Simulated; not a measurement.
# InH₄− (singlet): correlated methods under varied settings at a displaced geometry (v2)

Aim: run InH₄− (singlet) at one geometry under a spread of methods and options, and see what each costs and gives.

Program: an electronic-structure code, Gaussian basis. Level of theory: the settings change from run to run. These are calculated values, not measurements.

17 further runs of the same task are left out: 2 for a known fault of the program, 6 that didn't finish, 9 set aside as unsound or not needed.

## 1. The geometry

The geometry is a PBE0/def2-TZVPD stationary point (not a proven minimum) with its atoms shifted at random (size 0.100 Å). No spin-orbit coupling is included. Elements past krypton take def2 core potentials.

5 atoms, charge -1, spin multiplicity 1.

Atoms are counted from 1 here; the program's logs count them from 0.

Bond lengths: In1–H2 1.708 Å, In1–H3 1.853 Å, In1–H4 1.731 Å, In1–H5 1.834 Å. Angles: H2–In1–H3 108.2°, H2–In1–H4 109.0°, H2–In1–H5 119.3°, H3–In1–H4 106.1°, H3–In1–H5 107.0°, H4–In1–H5 106.6°.

## 2. CCSD on RHF/def2-SVPD

in.yaml reads:

```yaml
crystal:
  periodic: [false, false, false]
  atoms:
    - {symbol: In, position_ang: [0.003108, 0.001641, 0.000378]}
    - {symbol: H, position_ang: [0.869034, 1.040814, 1.042772]}
    - {symbol: H, position_ang: [-1.115946, -1.053209, 1.034592]}
    - {symbol: H, position_ang: [-1.032837, 0.953121, -1.008794]}
    - {symbol: H, position_ang: [0.925704, -1.127612, -1.111677]}
basis:
  gaussian: {orbitals: def2-SVPD}
total_charge: -1
magnetization: {spin_polarized: false}
correlation: {method: ccsd, electrons: valence, diis_vectors: 12}
output: {forces: true}
```

Command:

```
dft run in.yaml --threads 1 --pin off --events-out ev --progress --plain --max-ram 2393MiB
```

The program printed, cut to the lines that bear on the results:

```text
Functional definition: HF
  name "HF"
  cite "Fock, Z. Phys. 61, 126 (1930) doi:10.1007/BF01340294"
  parent pbe
[...]
742 factors; integrals over basis functions are off by at most 2.3e-4 eV
[...]
mean field -5210.81196923 eV, -191.4938078538 hartree, gradient 1.2e-6 eV, S^2 0.000000; 0 other end points of the search recorded, 0 dependent functions left out
4 core orbitals not correlated: weight in the atoms' cores, before any rotation towards them, 1.000 or more for the frozen orbitals, at most 0.000 for the correlated occupied ones
reference -5210.81196923 eV, -191.4938078538 hartree; 9, 9 occupied and 51, 51 virtual orbitals, 742 factors
second order -3.87596506 eV of doubles, -0.00000000 eV of singles
cycle   1  -4.47261375 eV  change   -6.0e-1 eV  update   6.9e-2
[...]
cycle   9  -4.74944504 eV  change   -2.1e-6 eV  update   4.8e-6
[...]
Total energy: -5215.56141426 eV, -191.6683467397 hartree
Atom 0 at     0.003108     0.001641     0.000378 Å, force    -0.524396    -1.270983    -0.157643 eV/Å
Atom 1 at     0.869034     1.040814     1.042772 Å, force     0.647586     0.438103     0.480662 eV/Å
Atom 2 at    -1.115946    -1.053209     1.034592 Å, force     0.260069     0.151323    -0.153487 eV/Å
Atom 3 at    -1.032837     0.953121    -1.008794 Å, force    -0.411201     0.440640    -0.457656 eV/Å
Atom 4 at     0.925704    -1.127612    -1.111677 Å, force     0.027942     0.240918     0.288124 eV/Å
Dipole moment:     0.140704     0.125705     0.013772 e Å
```

Run time: 10 s. Hardware: 1 thread of AMD EPYC, shared host.

From the report: correlation -4.7494 eV; T1 0.010; largest double amplitude 0.03.

## 3. BCCD(T) on RHF/def2-mTZVP

Changes to in.yaml since step 2:

```diff
@@ -9,6 +9,6 @@
 basis:
-  gaussian: {orbitals: def2-SVPD}
+  gaussian: {orbitals: def2-mTZVP, point_charges: [{charge: 0.50, position_ang: [5.243, 0.519, -0.623]}]}
 total_charge: -1
 magnetization: {spin_polarized: false}
-correlation: {method: ccsd, electrons: valence, diis_vectors: 12}
-output: {forces: true}
+correlation: {method: bccd_t, electrons: outside_noble_gas}
+scf: {lower_state_search: off}
```

Same command.

The program printed, cut to the lines that bear on the results:

```text
Functional definition: HF
  name "HF"
  cite "Fock, Z. Phys. 61, 126 (1930) doi:10.1007/BF01340294"
  parent pbe
[...]
583 factors; integrals over basis functions are off by at most 1.7e-4 eV
[...]
mean field -5212.15135047 eV, -191.5430292066 hartree, gradient 1.5e-6 eV, S^2 0.000000; 0 other end points of the search recorded, 0 dependent functions left out
9 core orbitals not correlated: weight in the atoms' cores, before any rotation towards them, 0.995 or more for the frozen orbitals, at most 0.004 for the correlated occupied ones
reference -5212.15135047 eV, -191.5430292066 hartree; 4, 4 occupied and 35, 35 virtual orbitals, 583 factors
second order -1.96463106 eV of doubles, -0.00000000 eV of singles
cycle   1  -2.42900919 eV  change   -4.6e-1 eV  update   6.6e-2
[...]
cycle   9  -2.67321955 eV  change    3.9e-6 eV  update   3.8e-6
perturbative correction -0.05948556 eV, -0.0021860542 hartree
Total energy: -5214.88405558 eV, -191.6434542671 hartree
Checks for a lower state left out: stability, starts, cluster_reference, orbital_swaps, neighbouring_geometries, increment
```

Wall time 1.7 s (1 thread of AMD EPYC, shared host).

From the report: correlation -2.7327 eV; largest double amplitude 0.04.

## 4. BCCD on UHF/def2-SVPD

Changes to in.yaml since step 3:

```diff
@@ -9,6 +9,5 @@
 basis:
-  gaussian: {orbitals: def2-mTZVP, point_charges: [{charge: 0.50, position_ang: [5.243, 0.519, -0.623]}]}
+  gaussian: {orbitals: def2-SVPD}
 total_charge: -1
-magnetization: {spin_polarized: false}
-correlation: {method: bccd_t, electrons: outside_noble_gas}
-scf: {lower_state_search: off}
+magnetization: {spin_polarized: true, initial_magnetization: 0}
+correlation: {method: bccd, electrons: outside_noble_gas}
```

Launched as before.

The program printed, cut to the lines that bear on the results:

```text
Functional definition: HF
  name "HF"
  cite "Fock, Z. Phys. 61, 126 (1930) doi:10.1007/BF01340294"
  parent pbe
[...]
742 factors; integrals over basis functions are off by at most 2.3e-4 eV
[...]
mean field -5210.81196923 eV, -191.4938078538 hartree, gradient 1.3e-6 eV, S^2 0.000000; 0 other end points of the search recorded, 0 dependent functions left out
9 core orbitals not correlated: weight in the atoms' cores, before any rotation towards them, 0.995 or more for the frozen orbitals, at most 0.004 for the correlated occupied ones
reference -5210.81196923 eV, -191.4938078538 hartree; 4, 4 occupied and 51, 51 virtual orbitals, 742 factors
second order -2.83734349 eV of doubles, -0.00000000 eV of singles
cycle   1  -3.44375723 eV  change   -6.1e-1 eV  update   6.2e-2
[...]
cycle   9  -3.67626837 eV  change    2.5e-6 eV  update   3.2e-6
Total energy: -5214.48823759 eV, -191.6289082245 hartree
```

Run time: 7 s. Hardware: 1 thread of AMD EPYC, shared host; peak memory 0.28 GiB.

From the report: ⟨S²⟩ of the determinant 0.000 (pure singlet: 0.00); correlation -3.6763 eV; largest double amplitude 0.03.

## 5. NEVPT2(4,8)/def2-SVP

Changes to in.yaml since step 4:

```diff
@@ -9,5 +9,4 @@
 basis:
-  gaussian: {orbitals: def2-SVPD}
+  gaussian: {orbitals: def2-SVP}
 total_charge: -1
-magnetization: {spin_polarized: true, initial_magnetization: 0}
-correlation: {method: bccd, electrons: outside_noble_gas}
+correlation: {method: sc_nevpt2, electrons: outside_noble_gas, active_space: {window: {electrons: 4, orbitals: 8}, states: [{multiplicity: 1, weights: [1, 0.5]}, {multiplicity: 3, weights: [1]}], root: 1}}
```

Same command.

The program printed, cut to the lines that bear on the results:

```text
Functional definition: HF
  name "HF"
  cite "Fock, Z. Phys. 61, 126 (1930) doi:10.1007/BF01340294"
  parent pbe
[...]
978 factors; integrals over basis functions are off by at most 1.8e-7 eV
[...]
mean field -5210.70745145 eV, -191.4899668963 hartree, gradient 9.5e-7 eV, S^2 0.000000; 0 other end points of the search recorded, 0 dependent functions left out
reference -5210.70745145 eV, -191.4899668963 hartree; 13, 13 occupied and 33, 33 virtual orbitals, 978 factors
state -5211.67111687 eV, -191.5253809475 hartree
state -5204.64091599 eV, -191.2670258301 hartree
state -5211.67111687 eV, -191.5253809475 hartree; corrected -5213.45840195 eV, -191.5910624627 hartree
state -5204.64091599 eV, -191.2670258301 hartree; corrected -5206.31492545 eV, -191.3285445431 hartree
state -5205.39235587 eV, -191.2946407365 hartree
[...]
state -5204.64091599 eV, -191.2670258301 hartree; corrected -5206.31492545 eV, -191.3285445431 hartree
state -5205.39235587 eV, -191.2946407365 hartree; corrected -5207.08439320 eV, -191.3568219614 hartree
state -5211.65232412 eV, -191.5246903267 hartree
state -5204.53130446 eV, -191.2629976810 hartree
state -5211.65232412 eV, -191.5246903267 hartree; corrected -5213.44410061 eV, -191.5905368982 hartree
state -5204.53130446 eV, -191.2629976810 hartree; corrected -5206.22026926 eV, -191.3250659925 hartree
state -5205.37957291 eV, -191.2941709714 hartree
state -5205.37957291 eV, -191.2941709714 hartree; corrected -5207.07302322 eV, -191.3564041223 hartree
state -5211.67111687 eV, -191.5253809475 hartree; corrected -5213.45840195 eV, -191.5910624627 hartree
state -5204.64091599 eV, -191.2670258301 hartree; corrected -5206.31492545 eV, -191.3285445431 hartree
state -5205.39235587 eV, -191.2946407365 hartree; corrected -5207.08439320 eV, -191.3568219614 hartree
[...]
Total energy: -5206.31492545 eV, -191.3285445431 hartree
```

It took 61 s on 1 thread of AMD EPYC, shared host.

From the report: 784 determinants; active occupations (of the averaged states) 1.94, 1.38, 0.41, 0.21, 0.03, 0.01, 0.01, 0.00.

## 6. All runs side by side

Where basis and cores are those of an earlier RCCSDT(Q)/def2-SVPD run (-5214.5683 eV), and the state is the same kind, the miss against it is given.

```tsv
level	correlated	functions	energy (eV)	from RCCSDT(Q) (meV)	time
CCSD on RHF/def2-SVPD	valence	64	-5215.5614		10 s
BCCD(T) on RHF/def2-mTZVP (beside a point charge)	outside noble gas	48	-5214.8841		1.7 s
BCCD on UHF/def2-SVPD	outside noble gas	64	-5214.4882	80.0	7 s
NEVPT2(4,8)/def2-SVP (excited root 1 of an average)	outside noble gas	46	-5206.3149		61 s
```

## 7. Results

| quantity | value |
| --- | --- |
| runs | 4 |
| quickest | BCCD(T) on RHF/def2-mTZVP (beside a point charge), 1.7 s |
| slowest | NEVPT2(4,8)/def2-SVP (excited root 1 of an average), 61 s |

**Reading.** Total energies in different bases, with other cores or another treatment of relativity can't be set against each other. NEVPT2(4,8)/def2-SVP (excited root 1 of an average) took 37 times as long as BCCD(T) on RHF/def2-mTZVP (beside a point charge); the jobs differ in more than the method.
